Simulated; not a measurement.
# Ti: two normal modes frozen in, part 3 of 4

How does the energy of Ti (P6/mmm, No. 191; 3 atoms in the cell) change over two coordinates at once? A grid of runs gives the map.

DFT LDA, scalar-relativistic, plane waves, PAW. The steps go on from the part before.

### 4 The zero of the map

input.yaml

```yaml
crystal:
  lattice:
    - [4.4510581778, 0.0, 0.0]
    - [-2.2255290889, 3.8547294557, 0.0]
    - [0.0, 0.0, 2.770439276]
  atoms:
    - { symbol: Ti, position: [0.0, 0.0, 0.0] }
    - { symbol: Ti, position: [0.3333333333, 0.6666666667, 0.5] }
    - { symbol: Ti, position: [0.6666666667, 0.3333333333, 0.5] }
basis:
  ecutwfc: 520.0
kpoints:
  mp_grid: { grid: [12, 12, 14] }
hamiltonian:
  xc: lda
  pseudopotentials: { kind: paw, paw: { folder: soft_1 } }
scf:
  occupations: { method: gaussian, width: 0.15 }
output:
  forces: true
  stress: true
  eigenvalues: true
```

The run is started by

```console
> dft run input.yaml --threads 2 --pin off --max-ram 4096MiB --backend cpu --events-out ev --progress --plain --runs-dir out
```

What it wrote, shortened:

```text
[...]
SCF converged after 8 iterations
Free energy (F): -7351.016123 eV
[...]
E sigma→0 (E₀):  -7350.999798 eV
Entropy (-TS):   -0.032649 eV (-10.883 meV/atom)
Fermi energy:    14.334422 eV
[...]
--- Forces (eV/Å), atoms counted from 1 ---
  atom   1  Ti     0.00000000    -0.00000000     0.00000000
  atom   2  Ti     0.00000000     0.00000000     0.00000000
  atom   3  Ti    -0.00000000    -0.00000000     0.00000000
[...]
--- Stress (GPa, compression-positive) ---
       -0.003690       0.000000      -0.000000
        0.000000      -0.003690      -0.000000
       -0.000000      -0.000000      -0.020206
  P = ⅓ Tr σ = -0.0092 GPa (-0.092 kbar)
--- Band table (eV; the first three rows and the last of 152) ---
[... band rows left out ...]
[...]
```

Run time: 15 s. Hardware: 2 threads of Arm Neoverse N1, shared host; peak memory 0.43 GiB.

### 5 Zone-centre phonons by finite displacements

Changes to input.yaml since step 4:

```diff
@@ -19,4 +19,8 @@
 output:
-  forces: true
-  stress: true
   eigenvalues: true
+phonons:
+  method: fd
+  supercell: [1, 1, 1]
+  amplitude: 0.02
+  eigenvectors: true
+  dielectric: false
```

The run is started by

```console
> dft run input.yaml --threads 2 --pin off --max-ram 4096MiB --backend cpu --events-out ev --progress --plain --runs-dir out
```

What it wrote, shortened:

```text
Warning: <dir> the record states the generating functional pbe (its physics header spells it `PBE`), which answers neither for hamiltonian.xc's functional nor for the lda family's — results may be inconsistent (PPs are generated against a specific XC)
Warning: RAYON_NUM_THREADS=2 ignored (pool sized by the plan → 2); use --threads N
[...]
[... 3 set-up lines as earlier in the session ...]
[...]
Crystal: 3 atoms, lattice volume = 47.534 Å³
Basis set: ecut = 520 eV, 1289 PW (Γ)
[...]
  ASR residual: 3.978e-3 → 0.000e0 eV/Å²; symmetrization residual: 1.992e-3 eV/Å²
  largest component of a force at the reference: 3.3e-16 eV/Å
  ASR residual per site (eV/Å²): 3.98e-3 2.02e-3 2.02e-3
  Γ frequencies (cm⁻¹): 0.00 0.00 0.00 136.24 171.35 171.35 186.97 186.97 224.03
  density of states and harmonic sums: on the 16×16×22 q-mesh, interpolated from the force constants of a 1×1×1 supercell (no non-analytic term)
  largest difference from the sums on the solved wave vectors: F 5.35e-1 eV, S 7.94e-4 and C_V 2.58e-4 eV/K
[...]
```

It took 2.9 min on 2 threads of Arm Neoverse N1, shared host; peak memory 1 GiB.

Wavenumbers in cm⁻¹, from the file of eigenvectors (i: imaginary; no LO–TO term): 1: 0, 2: 0, 3: 0, 4: 136, 5: 171, 6: 171, 7: 187, 8: 187, 9: 224. Three modes near zero are the rigid translations.

### 6 Setting up the map

The energy is mapped over two normal modes frozen in (zone-centre modes of the cell shown).

First coordinate, amplitude of mode 4 (136 cm⁻¹), largest displacement: 7 values from −0.214 Å. Second coordinate, amplitude of mode 5 (171 cm⁻¹), largest displacement: 7 values from −0.197 Å.

Nothing else is relaxed (the cell and all other modes fixed). Energies count from the relaxed high-symmetry cell. Points are written as (first, second).

The patterns, per unit of each coordinate (Å):

```csv
atom,x1,y1,z1,x2,y2,z2
Ti1,0.000,0.000,0.000,1.000,0.000,0.000
Ti2,0.000,0.000,1.000,-0.500,0.000,0.000
Ti3,0.000,0.000,-1.000,-0.500,0.000,0.000
```

Of the runs on the grid, 8 are shown in the steps below; the others differ only in the two coordinates.

### 7 Point (−0.214 Å, −0.197 Å)

input.yaml

```yaml
crystal:
  lattice:
    - [4.4510581778, 0.0, 0.0]
    - [-2.2255290889, 3.8547294557, 0.0]
    - [0.0, 0.0, 2.770439276]
  atoms:
    - { symbol: Ti, position: [-0.0442591384, 0.0, 0.0] }
    - { symbol: Ti, position: [0.3554629025, 0.6666666667, 0.4227559319] }
    - { symbol: Ti, position: [0.6887962359, 0.3333333333, 0.5772440681] }
basis:
  ecutwfc: 520.0
kpoints:
  mp_grid: { grid: [12, 12, 14] }
hamiltonian:
  xc: lda
  pseudopotentials: { kind: paw, paw: { folder: soft_1 } }
scf:
  occupations: { method: gaussian, width: 0.15 }
output:
  forces: true
  stress: true
  eigenvalues: true
```

The run is started by

```console
> dft run input.yaml --threads 2 --pin off --max-ram 4096MiB --backend cpu --events-out ev --progress --plain --runs-dir out
```

What it wrote, shortened:

```text
Warning: <dir> the record states the generating functional pbe (its physics header spells it `PBE`), which answers neither for hamiltonian.xc's functional nor for the lda family's — results may be inconsistent (PPs are generated against a specific XC)
Warning: RAYON_NUM_THREADS=2 ignored (pool sized by the plan → 2); use --threads N
[...]
[... 3 set-up lines as earlier in the session ...]
[...]
Crystal: 3 atoms, lattice volume = 47.534 Å³
Basis set: ecut = 520 eV, 1289 PW (Γ)
[...]
Free energy (F): -7350.700118 eV
[...]
E sigma→0 (E₀):  -7350.678928 eV
Entropy (-TS):   -0.042380 eV (-14.127 meV/atom)
Fermi energy:    14.229830 eV
[...]
--- Forces (eV/Å), atoms counted from 1 ---
  atom   1  Ti     1.27234299     0.00000000     0.00000000
  atom   2  Ti    -0.63613309    -0.28604403     0.53836020
  atom   3  Ti    -0.63613309     0.28604403    -0.53836020
[...]
--- Stress (GPa, compression-positive) ---
        2.982096       0.000000       0.000000
        0.000000       2.278809      -0.250331
        0.000000      -0.250331       2.292498
  P = ⅓ Tr σ = 2.5178 GPa (25.178 kbar)
--- Band table (eV; the first three rows and the last of 554) ---
[... band rows left out ...]
[...]
```

It took 75 s on 2 threads of Arm Neoverse N1, shared host; peak memory 0.92 GiB.

Energy on the map's scale: 316 meV.

### 8 A further run, with the input changed

Changes to input.yaml since step 7:

```diff
@@ -9,6 +9,4 @@
     - { symbol: Ti, position: [0.6887962359, 0.3333333333, 0.5772440681] }
-basis:
-  ecutwfc: 520.0
 kpoints:
-  mp_grid: { grid: [12, 12, 14] }
+  mp_grid: { grid: [15, 15, 18] }
 hamiltonian:
@@ -18,5 +16,6 @@
   occupations: { method: gaussian, width: 0.15 }
+  convergence: { dr2_threshold: 0.0001 }
 output:
   forces: true
+  eigenvalues: true
   stress: true
-  eigenvalues: true
```

The run is started by

```console
> dft run input.yaml --threads 2 --pin off --max-ram 4096MiB --backend cpu --events-out ev --progress --plain --runs-dir out
```

What it wrote, shortened:

```text
Warning: <dir> the record states the generating functional pbe (its physics header spells it `PBE`), which answers neither for hamiltonian.xc's functional nor for the lda family's — results may be inconsistent (PPs are generated against a specific XC)
Warning: scf.convergence.dr2_threshold = 1e-4 eV is looser than this run's default, which is 1e-7 eV or tighter. The error in the forces grows as the threshold's square root, so leave the key out unless less accurate forces are enough
Warning: output.stress: scf.convergence.dr2_threshold = 1e-4 eV is looser than the 3e-10 eV advised for a printed stress (1e-10 eV for each atom of the cell: 3). What an SCF threshold leaves in a stress goes as its square root, and in the free energy as the threshold itself, and one [...]
Warning: RAYON_NUM_THREADS=2 ignored (pool sized by the plan → 2); use --threads N
[...]
SCF iter   6: F=-7350.697019 eV  HF=-7350.697030 eV  |F-HF|=1.03e-5  |Δ(HF+E_count)|=   7.04e-6  Δρ=1.37e-4  dr2=1.88e-5  ethr=2.78e-7  ⟨swp⟩=3.2  Hψ=107380  notcnv=0
[...]
SCF converged after 6 iterations
Free energy (F): -7350.697019 eV
[...]
E sigma→0 (E₀):  -7350.675563 eV
Entropy (-TS):   -0.042913 eV (-14.304 meV/atom)
Fermi energy:    14.230710 eV
[...]
--- Forces (eV/Å), atoms counted from 1 ---
  atom   1  Ti     1.26835438     0.00000000     0.00000000
  atom   2  Ti    -0.63512118    -0.28051094     0.53639742
  atom   3  Ti    -0.63512118     0.28051094    -0.53639742
[...]
--- Stress (GPa, compression-positive) ---
        2.996206       0.000000       0.000000
        0.000000       2.284681      -0.251393
        0.000000      -0.251392       2.325509
  P = ⅓ Tr σ = 2.5355 GPa (25.355 kbar)
--- Band table (eV; the first three rows and the last of 1088) ---
[... band rows left out ...]
[...]
```

Run time: 1.8 min. Hardware: 2 threads of Arm Neoverse N1, shared host; peak memory 1.2 GiB.

### 9 Checking the result

The run converged and reported no error, with warnings (force scf threshold loose, pseudo functional mismatch, stress scf threshold loose). Its log warns: «<dir> the record states the generating functional pbe (its physics header spells it `PBE`) ...»

The suspect setting: scf.convergence.dr2_threshold is 0.0001. With so loose a criterion, "converged" says little: forces and stress carry the leftover error to first order.

To undo it: delete scf.convergence.dr2_threshold (the default then holds).

```csv
run,ending,energy change,pressure (GPa),gap (eV),force (eV/Å),cycles,time
step 7,converged,0,2.5,0.00,1.27,8,75 s
altered,converged,+1.0 meV/atom,2.5,0.00,1.27,6,1.8 min
```

Changing the k-point mesh, convergence setting and cutoff moves the energy by +1.0 meV/atom. More than one kind of setting changed, and this run alone doesn't tell their shares apart. Cost: 6 SCF cycles against 8, 1.8 min against 75 s.

### 10 Grid point (−0.214 Å, −0.066 Å)

Changes to input.yaml since step 7:

```diff
@@ -6,5 +6,5 @@
   atoms:
-    - { symbol: Ti, position: [-0.0442591384, 0.0, 0.0] }
-    - { symbol: Ti, position: [0.3554629025, 0.6666666667, 0.4227559319] }
-    - { symbol: Ti, position: [0.6887962359, 0.3333333333, 0.5772440681] }
+    - { symbol: Ti, position: [-0.014760535, 0.0, 0.0] }
+    - { symbol: Ti, position: [0.3407136008, 0.6666666667, 0.4227559319] }
+    - { symbol: Ti, position: [0.6740469342, 0.3333333333, 0.5772440681] }
 basis:
```

The run is started by

```console
> dft run input.yaml --threads 2 --pin off --max-ram 4096MiB --backend cpu --events-out ev --progress --plain --runs-dir out
```

What it wrote, shortened:

```text
[...]
SCF converged after 8 iterations
Free energy (F): -7350.844255 eV
[...]
E sigma→0 (E₀):  -7350.821274 eV
Entropy (-TS):   -0.045960 eV (-15.320 meV/atom)
Fermi energy:    14.247449 eV
[...]
--- Forces (eV/Å), atoms counted from 1 ---
  atom   1  Ti     0.28818962     0.00000000     0.00000000
  atom   2  Ti    -0.14410970    -0.03563147     0.68600206
  atom   3  Ti    -0.14410970     0.03563147    -0.68600206
[...]
--- Stress (GPa, compression-positive) ---
       -0.070288       0.000000       0.000000
        0.000000      -0.286247      -0.053499
        0.000000      -0.053499       1.815306
  P = ⅓ Tr σ = 0.4863 GPa (4.863 kbar)
--- Band table (eV; the first three rows and the last of 554) ---
[... band rows left out ...]
[...]
```

It took 70 s on 2 threads of Arm Neoverse N1, shared host; peak memory 0.92 GiB.

Energy on the map's scale: 172 meV.

### 11 Variant: mp_grid.grid [10, 10, 11], mp_grid.shift [0.5, 0.5, 0.5]

Changes to input.yaml since step 10:

```diff
@@ -12,3 +12,3 @@
 kpoints:
-  mp_grid: { grid: [12, 12, 14] }
+  mp_grid: { grid: [10, 10, 11], shift: [0.5, 0.5, 0.5] }
 hamiltonian:
@@ -20,3 +20,3 @@
   forces: true
+  eigenvalues: true
   stress: true
-  eigenvalues: true
```

The run is started by

```console
> dft run input.yaml --threads 2 --pin off --max-ram 4096MiB --backend cpu --events-out ev --progress --plain --runs-dir out
```

What it wrote, shortened:

```text
Warning: <dir> the record states the generating functional pbe (its physics header spells it `PBE`), which answers neither for hamiltonian.xc's functional nor for the lda family's — results may be inconsistent (PPs are generated against a specific XC)
Warning: crystal.symmetry: narrowed to the stabiliser of the k-point mesh — unitary ops 2 → 1; excluded 1 operation that carries a point of the 10×10×11 mesh (shift [0.5, 0.5, 0.5]) off the mesh (the run samples exactly the mesh kpoints.mp_grid names, as under crystal.symmetry.detect: [...]
Warning: RAYON_NUM_THREADS=2 ignored (pool sized by the plan → 2); use --threads N
[...]
[... 1 set-up line as earlier in the session ...]
[...]
SCF converged after 8 iterations
Free energy (F): -7350.845130 eV
[...]
E sigma→0 (E₀):  -7350.822622 eV
Entropy (-TS):   -0.045016 eV (-15.005 meV/atom)
Fermi energy:    14.248872 eV
[...]
--- Forces (eV/Å), atoms counted from 1 ---
  atom   1  Ti     0.28863072     0.00029934     0.00042930
  atom   2  Ti    -0.14529121    -0.03494201     0.68404772
  atom   3  Ti    -0.14336914     0.03464263    -0.68447701
[...]
--- Stress (GPa, compression-positive) ---
       -0.101949      -0.000055       0.004335
       -0.000055      -0.313015      -0.056523
        0.004335      -0.056523       1.826778
  P = ⅓ Tr σ = 0.4706 GPa (4.706 kbar)
--- Band table (eV; the first three rows and the last of 550) ---
[... band rows left out ...]
[...]
```

Wall time 70 s (2 threads of Arm Neoverse N1, shared host); peak memory 0.91 GiB.

```csv
run,ending,energy change,pressure (GPa),gap (eV),force (eV/Å),cycles,time
step 10,converged,0,0.5,0.00,0.70,8,70 s
variant,converged,-0.3 meV/atom,0.5,0.00,0.70,8,70 s
```

Changing the k-point mesh leaves the energy as it was (-0.3 meV/atom).

### 12 Point (−0.143 Å, −0.197 Å)

Changes to input.yaml since step 10:

```diff
@@ -6,5 +6,5 @@
   atoms:
-    - { symbol: Ti, position: [-0.014760535, 0.0, 0.0] }
-    - { symbol: Ti, position: [0.3407136008, 0.6666666667, 0.4227559319] }
-    - { symbol: Ti, position: [0.6740469342, 0.3333333333, 0.5772440681] }
+    - { symbol: Ti, position: [-0.0442591384, 0.0, 0.0] }
+    - { symbol: Ti, position: [0.3554629025, 0.6666666667, 0.4484919228] }
+    - { symbol: Ti, position: [0.6887962359, 0.3333333333, 0.5515080772] }
 basis:
```

The run is started by

```console
> dft run input.yaml --threads 2 --pin off --max-ram 4096MiB --backend cpu --events-out ev --progress --plain --runs-dir out
```

What it wrote, shortened:

```text
Warning: <dir> the record states the generating functional pbe (its physics header spells it `PBE`), which answers neither for hamiltonian.xc's functional nor for the lda family's — results may be inconsistent (PPs are generated against a specific XC)
Warning: RAYON_NUM_THREADS=2 ignored (pool sized by the plan → 2); use --threads N
[...]
[... 3 set-up lines as earlier in the session ...]
[...]
Crystal: 3 atoms, lattice volume = 47.534 Å³
Basis set: ecut = 520 eV, 1289 PW (Γ)
[...]
Free energy (F): -7350.767228 eV
[...]
E sigma→0 (E₀):  -7350.750077 eV
Entropy (-TS):   -0.034301 eV (-11.434 meV/atom)
Fermi energy:    14.274521 eV
[...]
--- Forces (eV/Å), atoms counted from 1 ---
  atom   1  Ti     1.43021794     0.00000000     0.00000000
  atom   2  Ti    -0.71506970    -0.29569700     0.37828054
  atom   3  Ti    -0.71506970     0.29569700    -0.37828054
[...]
--- Stress (GPa, compression-positive) ---
        3.484785       0.000000       0.000000
        0.000000       2.409445      -0.124432
        0.000000      -0.124431       1.755076
  P = ⅓ Tr σ = 2.5498 GPa (25.498 kbar)
--- Band table (eV; the first three rows and the last of 554) ---
[... band rows left out ...]
[...]
```

It took 72 s on 2 threads of Arm Neoverse N1, shared host; peak memory 0.93 GiB.

On the map this point reads 249 meV.

### 13 The run at (−0.071 Å, −0.131 Å)

Changes to input.yaml since step 12:

```diff
@@ -6,5 +6,5 @@
   atoms:
-    - { symbol: Ti, position: [-0.0442591384, 0.0, 0.0] }
-    - { symbol: Ti, position: [0.3554629025, 0.6666666667, 0.4484919228] }
-    - { symbol: Ti, position: [0.6887962359, 0.3333333333, 0.5515080772] }
+    - { symbol: Ti, position: [-0.0294986034, 0.0, 0.0] }
+    - { symbol: Ti, position: [0.348082635, 0.6666666667, 0.4742640091] }
+    - { symbol: Ti, position: [0.6814159684, 0.3333333333, 0.5257359909] }
 basis:
```

The run is started by

```console
> dft run input.yaml --threads 2 --pin off --max-ram 4096MiB --backend cpu --events-out ev --progress --plain --runs-dir out
```

What it wrote, shortened:

```text
Warning: <dir> the record states the generating functional pbe (its physics header spells it `PBE`), which answers neither for hamiltonian.xc's functional nor for the lda family's — results may be inconsistent (PPs are generated against a specific XC)
Warning: RAYON_NUM_THREADS=2 ignored (pool sized by the plan → 2); use --threads N
[...]
[... 3 set-up lines as earlier in the session ...]
[...]
Crystal: 3 atoms, lattice volume = 47.534 Å³
Basis set: ecut = 520 eV, 1289 PW (Γ)
[...]
Free energy (F): -7350.923371 eV
[...]
E sigma→0 (E₀):  -7350.907595 eV
Entropy (-TS):   -0.031552 eV (-10.517 meV/atom)
Fermi energy:    14.316746 eV
[...]
--- Forces (eV/Å), atoms counted from 1 ---
  atom   1  Ti     0.86636421     0.00000000     0.00000000
  atom   2  Ti    -0.43319219    -0.14389115     0.21216476
  atom   3  Ti    -0.43319219     0.14389115    -0.21216476
[...]
--- Stress (GPa, compression-positive) ---
        1.991506       0.000000       0.000000
        0.000000       1.109561      -0.041283
        0.000000      -0.041283       0.428734
  P = ⅓ Tr σ = 1.1766 GPa (11.766 kbar)
--- Band table (eV; the first three rows and the last of 554) ---
[... band rows left out ...]
[...]
```

It took 73 s on 2 threads of Arm Neoverse N1, shared host; peak memory 0.92 GiB.

Energy on the map's scale: 93 meV.

### 14 Grid point (0.000 Å, −0.197 Å)

Changes to input.yaml since step 13:

```diff
@@ -6,5 +6,5 @@
   atoms:
-    - { symbol: Ti, position: [-0.0294986034, 0.0, 0.0] }
-    - { symbol: Ti, position: [0.348082635, 0.6666666667, 0.4742640091] }
-    - { symbol: Ti, position: [0.6814159684, 0.3333333333, 0.5257359909] }
+    - { symbol: Ti, position: [-0.0442591384, 0.0, 0.0] }
+    - { symbol: Ti, position: [0.3554629025, 0.6666666667, 0.5] }
+    - { symbol: Ti, position: [0.6887962359, 0.3333333333, 0.5] }
 basis:
```

The run is started by

```console
> dft run input.yaml --threads 2 --pin off --max-ram 4096MiB --backend cpu --events-out ev --progress --plain --runs-dir out
```

What it wrote, shortened:

```text
[...]
SCF converged after 8 iterations
Free energy (F): -7350.818491 eV
[...]
E sigma→0 (E₀):  -7350.803622 eV
Entropy (-TS):   -0.029739 eV (-9.913 meV/atom)
Fermi energy:    14.323053 eV
[...]
--- Forces (eV/Å), atoms counted from 1 ---
  atom   1  Ti     1.56482938     0.00000000     0.00000000
  atom   2  Ti    -0.78238374    -0.31566204     0.00000000
  atom   3  Ti    -0.78238374     0.31566204     0.00000000
[...]
--- Stress (GPa, compression-positive) ---
        4.248360       0.000000       0.000000
        0.000000       2.932969       0.000000
        0.000000       0.000000       0.646252
  P = ⅓ Tr σ = 2.6092 GPa (26.092 kbar)
--- Band table (eV; the first three rows and the last of 344) ---
[... band rows left out ...]
[...]
```

It took 45 s on 2 threads of Arm Neoverse N1, shared host; peak memory 0.69 GiB.

On the map this point reads 198 meV.

### 15 Point (−0.071 Å, 0.000 Å)

Changes to input.yaml since step 14:

```diff
@@ -6,5 +6,5 @@
   atoms:
-    - { symbol: Ti, position: [-0.0442591384, 0.0, 0.0] }
-    - { symbol: Ti, position: [0.3554629025, 0.6666666667, 0.5] }
-    - { symbol: Ti, position: [0.6887962359, 0.3333333333, 0.5] }
+    - { symbol: Ti, position: [0.0, 0.0, 0.0] }
+    - { symbol: Ti, position: [0.3333333333, 0.6666666667, 0.4742640091] }
+    - { symbol: Ti, position: [0.6666666667, 0.3333333333, 0.5257359909] }
 basis:
```

The run is started by

```console
> dft run input.yaml --threads 2 --pin off --max-ram 4096MiB --backend cpu --events-out ev --progress --plain --runs-dir out
```

What it wrote, shortened:

```text
[...]
SCF converged after 7 iterations
Free energy (F): -7350.999217 eV
[...]
E sigma→0 (E₀):  -7350.982461 eV
Entropy (-TS):   -0.033512 eV (-11.171 meV/atom)
Fermi energy:    14.324174 eV
[...]
--- Forces (eV/Å), atoms counted from 1 ---
  atom   1  Ti     0.00000000    -0.00000000     0.00000000
  atom   2  Ti     0.00000000     0.00000000     0.24100721
  atom   3  Ti    -0.00000000    -0.00000000    -0.24100721
[...]
--- Stress (GPa, compression-positive) ---
       -0.153896       0.000000      -0.000000
        0.000000      -0.153896       0.000000
       -0.000000      -0.000000       0.344559
  P = ⅓ Tr σ = 0.0123 GPa (0.123 kbar)
--- Band table (eV; the first three rows and the last of 224) ---
[... band rows left out ...]
[...]
```

Run time: 19 s. Hardware: 2 threads of Arm Neoverse N1, shared host; peak memory 0.49 GiB.

That is 17 meV from the zero.

### 16 Grid point (−0.143 Å, −0.131 Å)

Changes to input.yaml since step 15:

```diff
@@ -6,5 +6,5 @@
   atoms:
-    - { symbol: Ti, position: [0.0, 0.0, 0.0] }
-    - { symbol: Ti, position: [0.3333333333, 0.6666666667, 0.4742640091] }
-    - { symbol: Ti, position: [0.6666666667, 0.3333333333, 0.5257359909] }
+    - { symbol: Ti, position: [-0.0294986034, 0.0, 0.0] }
+    - { symbol: Ti, position: [0.348082635, 0.6666666667, 0.4484919228] }
+    - { symbol: Ti, position: [0.6814159684, 0.3333333333, 0.5515080772] }
 basis:
```

The run is started by

```console
> dft run input.yaml --threads 2 --pin off --max-ram 4096MiB --backend cpu --events-out ev --progress --plain --runs-dir out
```

What it wrote, shortened:

```text
Warning: <dir> the record states the generating functional pbe (its physics header spells it `PBE`), which answers neither for hamiltonian.xc's functional nor for the lda family's — results may be inconsistent (PPs are generated against a specific XC)
Warning: RAYON_NUM_THREADS=2 ignored (pool sized by the plan → 2); use --threads N
[...]
[... 3 set-up lines as earlier in the session ...]
[...]
Crystal: 3 atoms, lattice volume = 47.534 Å³
Basis set: ecut = 520 eV, 1289 PW (Γ)
[...]
Free energy (F): -7350.876125 eV
[...]
E sigma→0 (E₀):  -7350.858615 eV
Entropy (-TS):   -0.035020 eV (-11.673 meV/atom)
Fermi energy:    14.285523 eV
[...]
--- Forces (eV/Å), atoms counted from 1 ---
  atom   1  Ti     0.80258277     0.00000000     0.00000000
  atom   2  Ti    -0.40127836    -0.13911421     0.45252728
  atom   3  Ti    -0.40127836     0.13911421    -0.45252728
[...]
--- Stress (GPa, compression-positive) ---
        1.571210       0.000000       0.000000
        0.000000       0.811007      -0.095150
        0.000000      -0.095150       1.238013
  P = ⅓ Tr σ = 1.2067 GPa (12.067 kbar)
--- Band table (eV; the first three rows and the last of 554) ---
[... band rows left out ...]
[...]
```

Wall time 69 s (2 threads of Arm Neoverse N1, shared host); peak memory 0.92 GiB.

On the map this point reads 140 meV.

[end of part 3 of 4]
